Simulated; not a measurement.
# VSi2: energies, forces and stress near the listed structure, part 2 of 2

Aim: see how energy, forces, stress and gap of VSi2 answer to moves of single atoms, random distortions, further strains and shifts, other functionals. Nothing is relaxed unless a step says so.

DFT PBE, scalar-relativistic, plane waves, PAW.

### Step 6. Random moves and strain, cell strained

The change: strain xx, yy, zz, yz, xz, xy = -5.0, +0.4, -1.4, +0.0, +0.6, -1.3 %; atoms moved by 0.10 Å root mean square, at most 0.16 Å.

input.yaml

```yaml
crystal:
  lattice:
    - [4.3439709209, -0.0601754288, 0.0254693874]
    - [-2.2240989104, 4.0072626657, -0.011229898]
    - [0.035505408, 0.002422272, 6.28292736]
  atoms:
    - { symbol: V, position: [0.4817021613, -0.0046969832, -0.0006981049] }
    - { symbol: V, position: [0.5098962706, 0.5139621614, 0.6509679342] }
    - { symbol: V, position: [0.0112912124, 0.5144470113, 0.3361241842] }
    - { symbol: Si, position: [0.1623374822, 0.3186040214, 0.0027767319] }
    - { symbol: Si, position: [0.8487829594, 0.182448542, 0.6883659639] }
    - { symbol: Si, position: [0.6541509668, 0.8077408237, 0.3206497866] }
    - { symbol: Si, position: [0.8320860972, 0.6509893254, 0.0105798193] }
    - { symbol: Si, position: [0.1749386782, 0.8489076089, 0.6633706702] }
    - { symbol: Si, position: [0.3248129092, 0.1675949639, 0.3278661521] }
basis:
  ecutwfc: 420
kpoints:
  mp_grid: { grid: [8, 8, 6] }
hamiltonian:
  xc: pbe
scf:
  occupations: { method: gaussian, width: 0.1 }
output:
  forces: true
  stress: true
  eigenvalues: true
```

On the command line:

```
> dft run input.yaml --threads 2 --pin off --max-ram 2662MiB --backend cpu --events-out ev --progress --plain --runs-dir out
```

The program printed (excerpt; [...] marks lines left out):

```text
Warning: RAYON_NUM_THREADS=2 ignored (pool sized by the plan → 2); use --threads N
[...]
Pseudopotentials: kind: paw
Pseudopotential: V, paw, valence charge 13, recommended cutoff 420 eV (normal), V.paw
Pseudopotential: Si, paw, valence charge 4, recommended cutoff 420 eV (normal), Si.paw
Functional definition: PBE
[...]
Crystal: 9 atoms, lattice volume = 108.525 Å³
Basis set: ecut = 420 eV, 2129 PW (Γ), exchange–correlation on 60×64×90 points (8 copies of the dense FFT grid, shifted against one another)
Bands: 41, of which v1, the nominal top of the filled ones, is band 32 counted from 1 (31 counted from 0)
Symmetry: 1 space group operations
Space group: P1 (ITA 1), of the structure as read, at distance tolerance 4.8e-5 Å
k-points: 196 of 384 (time reversal used)
[...]
SCF converged after 7 iterations
Free energy (F): -12555.409799 eV
[...]
E sigma→0 (E₀):  -12555.395189 eV
Entropy (-TS):   -0.029220 eV (-3.247 meV/atom)
Fermi energy:    15.016812 eV
[...]
--- Forces (eV/Å), atoms counted from 1 ---
  atom   1  V      1.42522873    -0.07073629     0.36364393
  atom   2  V     -0.20348886    -0.54617059     1.61065294
  atom   3  V     -0.44697217    -1.04630469     0.24367549
  atom   4  Si    -0.07543809     0.15276531     0.02291013
  atom   5  Si    -0.07269147    -0.49985911    -2.06757326
  atom   6  Si     0.01619855     1.79755315     0.77141694
  atom   7  Si    -0.36739004     0.53374686    -1.56155023
  atom   8  Si    -0.40726478     0.11067516    -0.14248258
[...]
--- Stress (GPa, compression-positive) ---
       23.872938       4.996377      -0.696464
        4.996376       4.167198       0.205703
       -0.696464       0.205703      14.182540
  P = ⅓ Tr σ = 14.0742 GPa (140.742 kbar)
--- Band table (eV; the first three rows and the last of 196) ---
[...]
```

Wall time 21 s (2 threads of an x86-64 CPU, shared host); peak memory 0.88 GiB.

### Step 7. A random distortion, cell strained

What differs from the listed cell: strain xx, yy, zz, yz, xz, xy = +2.2, +1.0, +2.0, +3.0, +2.2, -0.7 %; atoms moved by 0.10 Å root mean square, at most 0.18 Å.

input.yaml

```yaml
crystal:
  lattice:
    - [4.674661423, -0.0342030553, 0.1027006178]
    - [-2.3669514262, 4.0158584169, 0.0674493491]
    - [0.143169024, 0.191232, 6.500358144]
  atoms:
    - { symbol: V, position: [0.4991394262, 0.0151970134, 0.0021147088] }
    - { symbol: V, position: [0.5114358942, 0.4951414002, 0.64992313] }
    - { symbol: V, position: [-0.0131141441, 0.493419173, 0.3201305221] }
    - { symbol: Si, position: [0.1588566573, 0.3327682036, -0.0012863956] }
    - { symbol: Si, position: [0.8268142985, 0.1637616195, 0.6776339734] }
    - { symbol: Si, position: [0.7158964801, 0.842240923, 0.3344801079] }
    - { symbol: Si, position: [0.8347342963, 0.6652696695, -0.0018119352] }
    - { symbol: Si, position: [0.1582299677, 0.8362005016, 0.6829960467] }
    - { symbol: Si, position: [0.3080036742, 0.1559989709, 0.3358214106] }
basis:
  ecutwfc: 420
kpoints:
  mp_grid: { grid: [8, 8, 6] }
hamiltonian:
  xc: pbe
scf:
  occupations: { method: gaussian, width: 0.1 }
output:
  forces: true
  stress: true
  eigenvalues: true
  populations: true
```

On the command line:

```
> dft run input.yaml --threads 2 --pin off --max-ram 2662MiB --backend cpu --events-out ev --progress --plain --runs-dir out
```

The program printed (excerpt; [...] marks lines left out):

```text
Warning: RAYON_NUM_THREADS=2 ignored (pool sized by the plan → 2); use --threads N
[...]
Pseudopotentials: kind: paw
Pseudopotential: V, paw, valence charge 13, recommended cutoff 420 eV (normal), V.paw
Pseudopotential: Si, paw, valence charge 4, recommended cutoff 420 eV (normal), Si.paw
Functional definition: PBE
[...]
Crystal: 9 atoms, lattice volume = 121.337 Å³
Basis set: ecut = 420 eV, 2387 PW (Γ), exchange–correlation on 64×64×90 points (8 copies of the dense FFT grid, shifted against one another)
Bands: 41, of which v1, the nominal top of the filled ones, is band 32 counted from 1 (31 counted from 0)
Symmetry: 1 space group operations
Space group: P1 (ITA 1), of the structure as read, at distance tolerance 5.0e-5 Å
k-points: 196 of 384 (time reversal used)
[...]
  atom   1  V      0.10435037    -0.83364584     0.39854588
  atom   2  V     -0.51712411    -0.21096255     1.42641523
  atom   3  V      0.42007681     0.31431773     1.04408994
  atom   4  Si     0.46845722    -0.01578108    -0.27786446
  atom   5  Si     0.51783611     0.00800326    -0.99004673
  atom   6  Si    -1.72052782     0.07729556    -0.43225632
  atom   7  Si    -0.78587520     0.04641592     0.26824441
  atom   8  Si     0.51310789     0.19131635    -1.24022612
[...]
--- Stress (GPa, compression-positive) ---
       -6.103025       2.995832      -6.439535
        2.995832      -4.660298      -7.870851
       -6.439534      -7.870851      -6.255828
  P = ⅓ Tr σ = -5.6731 GPa (-56.731 kbar)
--- Band table (eV; the first three rows and the last of 196) ---
[...]
--- Löwdin populations: 9 sites ---
  site symbol       q [e]
     0      V     12.5954
     1      V     12.5866
     2      V     12.5649
     3     Si      4.0823
     4     Si      4.0906
     5     Si      4.0809
     6     Si      4.0622
     7     Si      4.0681
     8     Si      4.0870
  spilling = 0.012414 (of n_electrons = 63.000000)
```

Run time: 34 s. Hardware: 2 threads of an x86-64 CPU, shared host; peak memory 0.94 GiB.

Per atom:

```
atom  Löwdin electrons
  V1             12.60
  V2             12.59
  V3             12.56
 Si4              4.08
 Si5              4.09
 Si6              4.08
 Si7              4.06
 Si8              4.07
 Si9              4.09
```

The Löwdin counts miss 0.78 of the 63 electrons, which the atomic orbitals do not span, so they are no charges.

### Step 8. All points side by side

This closing draws on all 2 parts.

```
step                                          case  energy (meV/atom)  pressure (GPa)  largest force (eV/Å)  gap on the mesh (eV)
                          listed cell, run earlier                  0            -0.7                  0.02                  0.00
   2                    a change within a subgroup              +98.9            10.7                  0.44                  0.00
   3           functional and cell changed: PBEsol                n/a           -12.6                  2.46                  0.00
   4                                one atom moved              +13.3            -0.2                  1.67                  0.00
   5  another functional, on a distorted cell: LDA                n/a            16.1                  0.16                  0.00
   6        random moves and strain, cell strained            +116.3*            14.1                  2.13                  0.00
   7            a random distortion, cell strained            +107.6*            -5.7                  1.78                  0.00
```

Energies are counted from the listed cell, with the smearing taken to zero; a star marks another k mesh, which can shift energies by itself, so starred rows don't rank against the others. Other atoms or functionals have another zero of energy (n/a). A gap of 0.00 means none on the mesh at this level.

In words: At the listed geometry the pressure is -0.7 GPa and the largest force 0.02 eV/Å: close to this functional's equilibrium. No comparable point lies below the listed cell. Among the distorted cells of the listed formula and level the largest force, 2.13 eV/Å, acts on Si5 in step 6. The distorted cells of the listed formula and level show no gap on the mesh.
